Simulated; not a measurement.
# Mo2Ru3: one candidate of a structure search

Aim: relax a trial structure of Mo2Ru3 and see where it ends, then test the end with a random kick.

Computed with an electronic-structure code (DFT PBE, scalar-relativistic, plane waves, PAW, unless a step's input says otherwise).

1 further run of the same task is left out (it didn't finish).

### 1 The system as given

The structure is trigonal, space group R-3m (No. 166). The conventional cell has a = 4.416 Å, b = 4.416 Å, c = 13.520 Å, α = 90.00°, β = 90.00°, γ = 120.00°. Around Mo (site symmetry 3m) lie 3 Mo at 2.70 Å and 5 Ru at 2.70 Å. Around Ru (site symmetry 3m) lie 4 Mo at 2.70 Å and 4 Ru at 2.70 Å. Ru (site symmetry -3m) is surrounded by 6 Ru at 2.70 Å and 2 Mo at 2.70 Å.

As a file:

```
Mo Ru
1.0
     2.20776    1.27465    4.50657
    -2.20776    1.27465    4.50657
     0.00000   -2.54930    4.50657
Mo Ru
2 3
Direct
  0.80000 0.80000 0.80000
  0.20000 0.20000 0.20000
  0.40000 0.40000 0.40000
  0.00000 0.00000 0.00000
  0.60000 0.60000 0.60000
```


### 2 The guess as it stands, on a coarse mesh

Contents of input.yaml:

```yaml
crystal:
  lattice:
    - [2.20775781, 1.27464957, 4.50656676]
    - [-2.20775781, 1.27464957, 4.50656676]
    - [0.0, -2.54929913, 4.50656676]
  atoms:
    - { symbol: Mo, position: [0.8, 0.8, 0.8] }
    - { symbol: Mo, position: [0.2, 0.2, 0.2] }
    - { symbol: Ru, position: [0.4, 0.4, 0.4] }
    - { symbol: Ru, position: [0.0, 0.0, 0.0] }
    - { symbol: Ru, position: [0.6, 0.6, 0.6] }
basis:
  ecutwfc: 420
kpoints:
  mp_grid: { grid: [6, 6, 6] }
hamiltonian:
  xc: pbe
scf:
  occupations: { method: gaussian, width: 0.1 }
  lower_state_search: "off"
output:
  forces: true
  stress: true
  eigenvalues: true
```

On the command line:

```sh
dft run input.yaml --threads 1 --pin off --max-ram 2560MiB --backend cpu --events-out ev --progress --plain --runs-dir out
```

What it wrote, shortened:

```text
[...]
SCF converged after 6 iterations
Free energy (F): -27546.430647 eV
[...]
E sigma→0 (E₀):  -27546.406043 eV
Entropy (-TS):   -0.049208 eV (-9.842 meV/atom)
Fermi energy:    21.104879 eV
[...]
--- Forces (eV/Å), atoms counted from 1 ---
  atom   1  Mo     0.00000000    -0.00000000    -0.13378236
  atom   2  Mo     0.00000000     0.00000000     0.13378236
  atom   3  Ru     0.00000000    -0.00000000    -0.56266168
  atom   4  Ru    -0.00000000     0.00000000     0.00000000
  atom   5  Ru     0.00000000     0.00000000     0.56266168
[...]
--- Stress (GPa, compression-positive) ---
       -6.009405       0.000000      -0.000000
        0.000000      -6.009405      -0.000000
        0.000000      -0.000000      -9.381617
  P = ⅓ Tr σ = -7.1335 GPa (-71.335 kbar)
--- Band table (eV; the first three rows and the last of 32) ---
[...]
```

It took 10 s on 1 thread of Intel Xeon at 2.70GHz, shared host; peak memory 0.42 GiB.

From the probe: pressure -7.1 GPa, largest force 0.56 eV/Å, gap on this mesh none (metal). A guess like this is first relaxed loosely on the coarse mesh.

### 3 Rough relaxation on the coarse mesh

input.yaml, as its differences from that of step 2:

```diff
@@ -24 +24,6 @@
   eigenvalues: true
+relax:
+  adjacent_minimum: "off"
+  f_tol: 0.04
+  max_steps: 70
+  cell: { stress_tol: 0.4 }
```

On the command line:

```sh
dft run input.yaml --threads 1 --pin off --max-ram 2560MiB --backend cpu --events-out ev --progress --plain --runs-dir out
```

What it wrote:

```text
Warning: RAYON_NUM_THREADS=1 ignored (pool sized by the plan → 1); use --threads N
Engine: dft, x86_64-unknown-linux-gnu
Pseudopotentials: kind: paw
Pseudopotential: Mo, paw, valence charge 14, recommended cutoff 420 eV (normal), Mo.paw
Pseudopotential: Ru, paw, valence charge 16, recommended cutoff 420 eV (normal), Ru.paw
Functional definition: PBE
  parameter kappa = 0.804
  parameter beta = 0.06672455060314922
  exchange = pbe_x(kappa = kappa, mu = beta*pi^2/3)
  correlation = pbe_c(beta = beta)
Crystal: 5 atoms, lattice volume = 76.092 Å³
Basis set: ecut = 420 eV, 1503 PW (Γ), exchange–correlation on 72×72×72 points (8 copies of the dense FFT grid, shifted against one another)
Bands: 46, of which v1, the nominal top of the filled ones, is band 38 counted from 1 (37 counted from 0)
Symmetry: 12 space group operations
Space group: R-3m (ITA 166), of the structure as read, at distance tolerance 4.2e-5 Å
k-points: 32 of 216
Non-local potential: Mo, projectors of the file, l = 0: 3, l = 1: 2, l = 2: 2, l = 3: 1
Non-local potential: Ru, projectors of the file, l = 0: 3, l = 1: 2, l = 2: 2, l = 3: 1
PAW form: soft (Blöchl's): semilocal exchange-correlation on the pseudo side does not see the compensation charge
PAW one-centre angular grid: Mo, 590 points (default); XC on 64 Gauss nodes
PAW one-centre angular grid: Ru, 590 points (default); XC on 64 Gauss nodes
Initial density: superposition of atomic densities (neutral atoms: chi_scale 0, normalization atom), corrected by the library's trained network
Initial wavefunctions: pseudopotential atomic-orbital guess
Functional: x = pbe(κ = 0.804, μ = 0.2195149727645171), c = pbe(β = 0.06672455060314922)
SCF iter   1: F=—  HF=-27546.435155 eV  |F-HF|=—  |Δ(HF+E_count)|=         —  Δρ=9.93e-3  dr2=1.33e-1  ethr=1.77e-3  ⟨swp⟩=5.1  Hψ=4526  notcnv=0
preconditioner: auto → Kerker (q_TF=auto, 2.728 Å⁻¹)  [metal: Δε(μ)=0.002 eV  Ē_g=4.115 eV  σ=0.100 eV  W_gap=0.01  n_scr=20 (ndim 8)  ℏωp=25.5 eV  f_vac=0.000  D(μ)=9.69/eV (n_scr^D=138)]
SCF iter   2: F=—  HF=-27546.431904 eV  |F-HF|=—  |Δ(HF+E_count)|=   3.25e-3  Δρ=4.56e-3  dr2=2.66e-2  ethr=1.76e-4  ⟨swp⟩=1.0  Hψ=1728  notcnv=0
SCF iter   3: F=—  HF=-27546.430683 eV  |F-HF|=—  |Δ(HF+E_count)|=   1.22e-3  Δρ=7.80e-4  dr2=4.65e-4  ethr=3.49e-5  ⟨swp⟩=1.4  Hψ=1445  notcnv=0
SCF iter   4: F=—  HF=-27546.430646 eV  |F-HF|=—  |Δ(HF+E_count)|=   3.78e-5  Δρ=1.19e-4  dr2=1.35e-5  ethr=6.11e-7  ⟨swp⟩=2.1  Hψ=2567  notcnv=0
SCF iter   5: F=—  HF=-27546.430648 eV  |F-HF|=—  |Δ(HF+E_count)|=   1.97e-6  Δρ=3.40e-5  dr2=1.10e-6  ethr=1.77e-8  ⟨swp⟩=2.0  Hψ=2192  notcnv=0
SCF iter   6: F=-27546.430647 eV  HF=-27546.430647 eV  |F-HF|=6.44e-8  |Δ(HF+E_count)|=   2.00e-7  Δρ=1.06e-5  dr2=9.21e-8  ethr=1.32e-10  ⟨swp⟩=7.3  Hψ=6077  notcnv=0
SCF 1 converged in 6 iterations: F = -27546.430647 eV  dr2 = 9.21e-8
relax step   1: F+E_penalty+E_count = -27546.43064734 eV  Δ(F+E_penalty+E_count) = +0.000e0 eV  max|allowed force component| = 5.627e-1 eV/Å  Δτ_max = 0.0000 Å  P = -7.133 GPa  Ω = 76.092 Å³  (6 SCF iters, dr2 threshold 1.00e-7 eV, accepted)
Crystal: 5 atoms, lattice volume = 70.318 Å³
Basis set: ecut = 420 eV, 1377 PW (Γ), exchange–correlation on 72×72×72 points (8 copies of the dense FFT grid, shifted against one another)
Initial density: handed on by an earlier stage of this run
Initial wavefunctions: those handed on with the density
iter 1 solved again at ethr=8.29e-5 eV; its pass at ethr=3.10e-3 eV (dr2=6.30e-2 eV) is discarded
SCF iter   1: F=—  HF=-27546.363985 eV  |F-HF|=—  |Δ(HF+E_count)|=         —  Δρ=1.10e-2  dr2=6.40e-2  ethr=8.29e-5  ⟨swp⟩=2.0  Hψ=6208  notcnv=0
preconditioner: auto → Kerker (q_TF=auto, 2.764 Å⁻¹)  [metal: Δε(μ)=0.028 eV  Ē_g=4.563 eV  σ=0.100 eV  W_gap=0.15  n_scr=20 (ndim 8)  ℏωp=26.6 eV  f_vac=0.000  D(μ)=6.62/eV (n_scr^D=82)]
SCF iter   2: F=—  HF=-27546.359369 eV  |F-HF|=—  |Δ(HF+E_count)|=   4.62e-3  Δρ=5.84e-3  dr2=1.53e-2  ethr=8.29e-5  ⟨swp⟩=1.0  Hψ=1472  notcnv=0
SCF iter   3: F=—  HF=-27546.358325 eV  |F-HF|=—  |Δ(HF+E_count)|=   1.04e-3  Δρ=9.27e-4  dr2=5.78e-4  ethr=2.01e-5  ⟨swp⟩=2.4  Hψ=1943  notcnv=0
SCF iter   4: F=—  HF=-27546.358269 eV  |F-HF|=—  |Δ(HF+E_count)|=   5.54e-5  Δρ=1.39e-4  dr2=1.54e-5  ethr=7.61e-7  ⟨swp⟩=2.0  Hψ=1995  notcnv=0
SCF iter   5: F=—  HF=-27546.358267 eV  |F-HF|=—  |Δ(HF+E_count)|=   1.90e-6  Δρ=2.56e-5  dr2=5.49e-7  ethr=2.03e-8  ⟨swp⟩=2.0  Hψ=2555  notcnv=0
SCF iter   6: F=-27546.358267 eV  HF=-27546.358267 eV  |F-HF|=1.66e-8  |Δ(HF+E_count)|=   1.06e-7  Δρ=7.01e-6  dr2=3.23e-8  ethr=6.58e-10  ⟨swp⟩=5.0  Hψ=5445  notcnv=0
SCF 2 converged in 6 iterations: F = -27546.358267 eV  dr2 = 3.23e-8
relax step   2: F+E_penalty+E_count = -27546.35826724 eV  Δ(F+E_penalty+E_count) = +7.238e-2 eV  max|allowed force component| = 4.465e-1 eV/Å  Δτ_max = 0.0571 Å  P = +16.047 GPa  Ω = 70.318 Å³  energy of the carried Pulay correction = +2.100e-3 eV  (6 SCF iters, dr2 threshold 5.00e-7 eV, rejected (line search))
Crystal: 5 atoms, lattice volume = 73.974 Å³
Basis set: ecut = 420 eV, 1479 PW (Γ), exchange–correlation on 72×72×72 points (8 copies of the dense FFT grid, shifted against one another)
iter 1 solved again at ethr=4.58e-5 eV; its pass at ethr=3.10e-3 eV (dr2=3.48e-2 eV) is discarded
SCF iter   1: F=—  HF=-27546.529383 eV  |F-HF|=—  |Δ(HF+E_count)|=         —  Δρ=6.22e-3  dr2=3.48e-2  ethr=4.58e-5  ⟨swp⟩=2.0  Hψ=6008  notcnv=0
preconditioner: auto → Kerker (q_TF=auto, 2.741 Å⁻¹)  [metal: Δε(μ)=0.009 eV  Ē_g=4.267 eV  σ=0.100 eV  W_gap=0.05  n_scr=20 (ndim 8)  ℏωp=25.9 eV  f_vac=0.000  D(μ)=8.09/eV (n_scr^D=108)]
SCF iter   2: F=—  HF=-27546.527591 eV  |F-HF|=—  |Δ(HF+E_count)|=   1.79e-3  Δρ=3.13e-3  dr2=7.15e-3  ethr=4.58e-5  ⟨swp⟩=1.0  Hψ=1472  notcnv=0
SCF iter   3: F=—  HF=-27546.527383 eV  |F-HF|=—  |Δ(HF+E_count)|=   2.08e-4  Δρ=5.15e-4  dr2=1.36e-4  ethr=9.41e-6  ⟨swp⟩=1.4  Hψ=1511  notcnv=0
SCF iter   4: F=—  HF=-27546.527390 eV  |F-HF|=—  |Δ(HF+E_count)|=   6.99e-6  Δρ=7.31e-5  dr2=3.81e-6  ethr=1.79e-7  ⟨swp⟩=2.0  Hψ=1990  notcnv=0
SCF iter   5: F=—  HF=-27546.527390 eV  |F-HF|=—  |Δ(HF+E_count)|=   3.67e-7  Δρ=1.25e-5  dr2=1.75e-7  ethr=5.01e-9  ⟨swp⟩=2.0  Hψ=2351  notcnv=0
SCF iter   6: F=—  HF=-27546.527390 eV  |F-HF|=—  |Δ(HF+E_count)|=   2.27e-8  Δρ=4.02e-6  dr2=1.46e-8  ethr=2.30e-10  ⟨swp⟩=2.0  Hψ=2353  notcnv=0
SCF iter   7: F=-27546.527390 eV  HF=-27546.527390 eV  |F-HF|=1.02e-10  |Δ(HF+E_count)|=   2.25e-9  Δρ=9.27e-7  dr2=3.34e-10  ethr=4.21e-12  ⟨swp⟩=4.0  Hψ=5290  notcnv=0
SCF 3 converged in 7 iterations: F = -27546.527390 eV  dr2 = 3.34e-10
relax step   3: F+E_penalty+E_count = -27546.52739043 eV  Δ(F+E_penalty+E_count) = -9.674e-2 eV  max|allowed force component| = 4.279e-1 eV/Å  Δτ_max = 0.0385 Å  P = +0.151 GPa  Ω = 73.974 Å³  energy of the carried Pulay correction = +7.515e-4 eV  (7 SCF iters, accepted)
[... 11 lines left out ...]
relax step   4: F+E_penalty+E_count = -27546.55651879 eV  Δ(F+E_penalty+E_count) = -2.913e-2 eV  max|allowed force component| = 3.606e-1 eV/Å  Δτ_max = 0.0418 Å  P = +2.980 GPa  Ω = 73.340 Å³  energy of the carried Pulay correction = +9.807e-4 eV  (6 SCF iters, dr2 threshold 5.00e-7 eV, accepted)
[... 10 lines left out ...]
relax step   5: F+E_penalty+E_count = -27546.58105871 eV  Δ(F+E_penalty+E_count) = -2.454e-2 eV  max|allowed force component| = 3.196e-1 eV/Å  Δτ_max = 0.0356 Å  P = +2.019 GPa  Ω = 73.704 Å³  energy of the carried Pulay correction = +8.488e-4 eV  (6 SCF iters, dr2 threshold 5.00e-7 eV, accepted)
[... 11 lines left out ...]
relax step   6: F+E_penalty+E_count = -27546.59491318 eV  Δ(F+E_penalty+E_count) = -1.385e-2 eV  max|allowed force component| = 1.588e-1 eV/Å  Δτ_max = 0.0243 Å  P = +0.202 GPa  Ω = 74.222 Å³  energy of the carried Pulay correction = +6.624e-4 eV  (6 SCF iters, dr2 threshold 5.00e-7 eV, accepted)
[... 11 lines left out ...]
relax step   7: F+E_penalty+E_count = -27546.59786340 eV  Δ(F+E_penalty+E_count) = -2.950e-3 eV  max|allowed force component| = 2.112e-2 eV/Å  Δτ_max = 0.0194 Å  P = +0.199 GPa  Ω = 74.230 Å³  energy of the carried Pulay correction = +6.595e-4 eV  (6 SCF iters, dr2 threshold 5.00e-7 eV, accepted)
Initial wavefunctions: pseudopotential atomic-orbital guess (no wavefunctions were taken with the density)
iter 1 solved again at ethr=1.55e-7 eV; its pass at ethr=3.10e-3 eV (dr2=1.18e-4 eV) is discarded
SCF iter   1: F=—  HF=-27546.597060 eV  |F-HF|=—  |Δ(HF+E_count)|=         —  Δρ=9.46e-5  dr2=1.07e-6  ethr=1.55e-7  ⟨swp⟩=3.0  Hψ=8866  notcnv=0
preconditioner: auto → Kerker (q_TF=auto, 2.739 Å⁻¹)  [metal: Δε(μ)=0.007 eV  Ē_g=4.295 eV  σ=0.100 eV  W_gap=0.04  n_scr=20 (ndim 8)  ℏωp=25.9 eV  f_vac=0.000  D(μ)=7.13/eV (n_scr^D=94)]
SCF iter   2: F=—  HF=-27546.597058 eV  |F-HF|=—  |Δ(HF+E_count)|=   2.67e-6  Δρ=4.78e-5  dr2=2.48e-7  ethr=1.41e-9  ⟨swp⟩=2.1  Hψ=2537  notcnv=0
SCF iter   3: F=—  HF=-27546.597058 eV  |F-HF|=—  |Δ(HF+E_count)|=   1.31e-7  Δρ=4.69e-6  dr2=3.63e-9  ethr=3.26e-10  ⟨swp⟩=2.0  Hψ=2670  notcnv=0
iter 4 did not close the SCF: its close was put off for the readings that it lacked (scf_convergence_deferred on its scf_iter line)
SCF iter   4: F=-27546.597058 eV  HF=-27546.597058 eV  |F-HF|=7.28e-12  |Δ(HF+E_count)|=   2.32e-9  Δρ=4.20e-7  dr2=6.81e-11  ethr=4.78e-12  ⟨swp⟩=2.0  Hψ=2442  notcnv=0
iter 5 did not close the SCF: its close was put off for the readings that it lacked (scf_convergence_deferred on its scf_iter line)
SCF iter   5: F=-27546.597058 eV  HF=-27546.597058 eV  |F-HF|=3.64e-12  |Δ(HF+E_count)|=  1.09e-11  Δρ=1.06e-7  dr2=5.89e-12  ethr=1.00e-12  ⟨swp⟩=1.0  Hψ=1472  notcnv=0
iter 6 did not close the SCF: its close was put off for the readings that it lacked (scf_convergence_deferred on its scf_iter line)
SCF iter   6: F=-27546.597058 eV  HF=-27546.597058 eV  |F-HF|=3.64e-12  |Δ(HF+E_count)|=  7.28e-12  Δρ=1.65e-8  dr2=1.58e-13  ethr=1.00e-12  ⟨swp⟩=1.0  Hψ=1472  notcnv=0
iter 7 did not close the SCF: its close was put off for the readings that it lacked (scf_convergence_deferred on its scf_iter line)
SCF iter   7: F=-27546.597058 eV  HF=-27546.597058 eV  |F-HF|=0.00e0  |Δ(HF+E_count)|=  3.64e-12  Δρ=4.67e-9  dr2=1.53e-14  ethr=1.00e-12  ⟨swp⟩=1.0  Hψ=1472  notcnv=0
SCF iter   8: F=-27546.597058 eV  HF=-27546.597058 eV  |F-HF|=7.28e-12  |Δ(HF+E_count)|=  7.28e-12  Δρ=1.40e-9  dr2=1.22e-15  ethr=1.00e-12  ⟨swp⟩=1.4  Hψ=3107  notcnv=0
SCF 8 converged in 8 iterations: F = -27546.597058 eV  dr2 = 1.22e-15
relax step   8: F+E_penalty+E_count = -27546.59705770 eV  Δ(F+E_penalty+E_count) = +8.057e-4 eV  max|allowed force component| = 2.125e-2 eV/Å  Δτ_max = 0.0000 Å  P = +0.212 GPa  Ω = 74.230 Å³  stress off target by 3.42e-1 GPa  SCF on the basis re-selected at this cell (its energy is not comparable with the rows above)  (8 SCF iters)
basis re-selected at this cell: Δ(F+E_penalty+E_count) = +8.057e-4 eV, ΔP = +0.014 GPa vs the last step (what re-selecting the basis moved, of the pressure what is left beyond the Pulay correction that the steps carried, after the strain that the cell walked since its last selection, with what the two solves' SCF thresholds leave and, on support functions, any second-order correction that the steps lacked; it is no measure of the basis error at this ecutwfc). This SCF's stress stands 3.42e-1 GPa from its target on what of the cell is left free (relax.cell.stress_tol is 4.00e-1 GPa) and its largest allowed force component is 2.13e-2 eV/Å (relax.f_tol is 4.00e-2 eV/Å): within both
SCF converged after 8 iterations
Free energy (F): -27546.597058 eV
Harris-Foulkes:  -27546.597058 eV  (|F-HF|=7.28e-12)
Internal energy: -27546.561414 eV  (E = F + TS)
E sigma→0 (E₀):  -27546.579236 eV
Entropy (-TS):   -0.035644 eV (-7.129 meV/atom)
Fermi energy:    21.772214 eV
--- Per-component energies (eV) ---
  E_band       = -333.525422
  E_kinetic    = 2422.892528
  E_local      = -5629.648128  (includes V_loc(G=0)·N_el)
  E_nonlocal   = 1316.720312
  E_hartree    = 1842.171400
  E_xc         = -937.380165
  E_vxc        = -1173.986341  (∫ρ·V_xc dr)
  E_paw        = -16785.390962  (= ΣΔE_a)
  E_vpaw       = -953.846104  (= ΣTr[D̂ρ^β])
  E_aug_tail   = -0.000489  (compensation charges beyond the density's cutoff)
  E_ewald      = -9775.925911
  E_smearing   = -0.035644  (= −TS)
  E_closure    = 0.000000  (closes the sum)
  Σ components = -27546.597058   (vs F -27546.597058, Δ=0.00e0)
--- Forces (eV/Å), atoms counted from 1 ---
  atom   1  Mo     0.00000000     0.00000000     0.00109890
  atom   2  Mo    -0.00000000    -0.00000000    -0.00109890
  atom   3  Ru     0.00000000     0.00000000     0.02125092
  atom   4  Ru     0.00000000     0.00000000     0.00000000
  atom   5  Ru    -0.00000000    -0.00000000    -0.02125092
  max |Σ_I F_I| component: 9.25e-18 eV/Å
--- Stress (GPa, compression-positive) ---
        0.147109       0.000000      -0.000000
        0.000000       0.147109       0.000000
        0.000000       0.000000       0.342145
  P = ⅓ Tr σ = 0.2121 GPa (2.121 kbar)
--- Band table (eV; the first three rows and the last of 32) ---
  k-point 0: bands = ["-51.2520", "-51.0214", "-51.0075", "-39.6040", "-39.3696", "-21.3723", "-21.3723", "-21.3624", "-21.0978", "-21.0978", "-21.0950", "-20.9012", "-20.8308", "-20.8308", "-13.9292", "-13.9292", "-13.6276", "-13.6017", "-13.1969", "-13.1969", "14.1605", "17.2653", "17.2653", "17.5108", "17.5108", "18.0001", "18.0001", "18.1241", "18.1241", "18.5753", "18.8592", "18.8592", "19.7371", "19.7371", "19.9468", "20.0932", "21.6218", "21.6218", "22.4232", "22.4232", "22.4671", "22.4671", "23.6964", "23.6964", "23.8024", "23.8024"]
  k-point 1: bands = ["-51.2471", "-51.0248", "-51.0090", "-39.5906", "-39.3837", "-21.3960", "-21.3913", "-21.3555", "-21.0993", "-21.0712", "-21.0483", "-20.9049", "-20.8592", "-20.8336", "-13.9471", "-13.9173", "-13.6250", "-13.5995", "-13.2146", "-13.1766", "14.5806", "16.8905", "17.3175", "17.4068", "17.5084", "17.6116", "17.8782", "18.0153", "18.3238", "18.7490", "18.9496", "19.6468", "19.6798", "19.8263", "20.0106", "20.6150", "21.3071", "21.5023", "21.8468", "21.9601", "22.5242", "22.5467", "23.4194", "23.5866", "23.6552", "24.4188"]
  k-point 2: bands = ["-51.2368", "-51.0323", "-51.0120", "-39.5556", "-39.4201", "-21.4347", "-21.4210", "-21.3219", "-21.1047", "-21.0259", "-20.9730", "-20.9439", "-20.8924", "-20.8402", "-13.9803", "-13.8852", "-13.6775", "-13.5407", "-13.2548", "-13.1385", "15.6686", "16.3358", "16.9911", "17.4613", "17.5641", "17.6343", "17.9256", "18.3027", "18.5824", "18.7214", "18.8531", "19.3435", "19.5899", "19.6958", "20.6017", "20.6641", "20.9702", "21.7200", "21.8891", "21.9974", "22.6739", "22.7259", "22.9364", "23.1338", "23.5839", "24.5942"]
  k-point 31: bands = ["-51.2506", "-51.0192", "-51.0110", "-39.6069", "-39.3682", "-21.3669", "-21.3669", "-21.3507", "-21.1139", "-21.1139", "-21.0314", "-20.9581", "-20.8212", "-20.8212", "-13.9289", "-13.9289", "-13.6847", "-13.5763", "-13.1924", "-13.1924", "15.9061", "15.9061", "16.1458", "16.5079", "17.3701", "17.5371", "18.4294", "18.4294", "18.5157", "18.5157", "18.9694", "18.9694", "19.1799", "19.1799", "21.3160", "21.3160", "21.5344", "22.0332", "22.0332", "22.8670", "22.8670", "22.9376", "23.7314", "23.7314", "24.1671", "24.1671"]
--- Relaxed structure (7 steps of the walk, 6 accepted, 1 SCFs on fresh bases) ---
  F+E_penalty+E_count = -27546.59705770 eV   max|allowed force component| = 2.125e-2 eV/Å   (the final SCF, on the basis selected at the relaxed cell)
  cell:  # Å, volume = 74.2301 Å³
    - [2.207537990582728, 1.2745226547354702, 4.3971654430818425]
    - [-2.207537990582728, 1.2745226547354702, 4.3971654430818425]
    - [6.758152808331257e-35, -2.5490453045923207, 4.397165444495916]
  atoms:
    - { symbol: Mo, position: [0.8064928319984088, 0.8064928319984088, 0.8064928319984088] }
    - { symbol: Mo, position: [0.19350716800159123, 0.19350716800159123, 0.19350716800159123] }
    - { symbol: Ru, position: [0.39065837549716653, 0.39065837549716653, 0.3906583754971666] }
    - { symbol: Ru, position: [-1.0264863495418838e-19, -1.0264863495418844e-19, -1.0264863540901066e-19] }
    - { symbol: Ru, position: [0.6093416245028337, 0.6093416245028337, 0.6093416245028336] }
```

Run time: 84 s. Hardware: 1 thread of Intel Xeon at 2.70GHz, shared host; peak memory 0.45 GiB.

The steps of the relaxation:

| step | energy from step 1 (eV/cell) | largest force component (eV/Å) | pressure (GPa) | volume (Å³) |
| --- | --- | --- | --- | --- |
| 1 | 0.0000 | 0.5627 | -7.13 | 76.09 |
| 2 | 0.0724 | 0.4465 | 16.05 | 70.32 |
| 3 | -0.0967 | 0.4279 | 0.15 | 73.97 |
| 4 | -0.1259 | 0.3606 | 2.98 | 73.34 |
| 5 | -0.1504 | 0.3196 | 2.02 | 73.70 |
| 6 | -0.1643 | 0.1588 | 0.20 | 74.22 |
| 7 | -0.1672 | 0.0211 | 0.20 | 74.23 |
| 8 | -0.1664 | 0.0213 | 0.21 | 74.23 |

Step 1 is the start. Step 8 repeats the geometry before it on a plane-wave basis chosen anew for that cell, so its energy need not be comparable with the rows above. Step 2 was tried and not accepted.

Lengths and angles in the start's conventional setting:

|  | before | after | change |
| --- | --- | --- | --- |
| a (Å) | 4.416 | 4.415 | 0.0 % |
| b (Å) | 4.416 | 4.415 | 0.0 % |
| c (Å) | 13.520 | 13.191 | -2.4 % |
| volume (Å³/atom) | 15.22 | 14.85 | -2.4 % |
| shortest distance (Å) | 2.704 | 2.553 | -5.6 % |
| space group (0.01 Å) | R-3m | R-3m | same |

Forces and stress were held to the start's 12 operations: a distortion of lower symmetry was not tested.

[end of part 1 of 3]
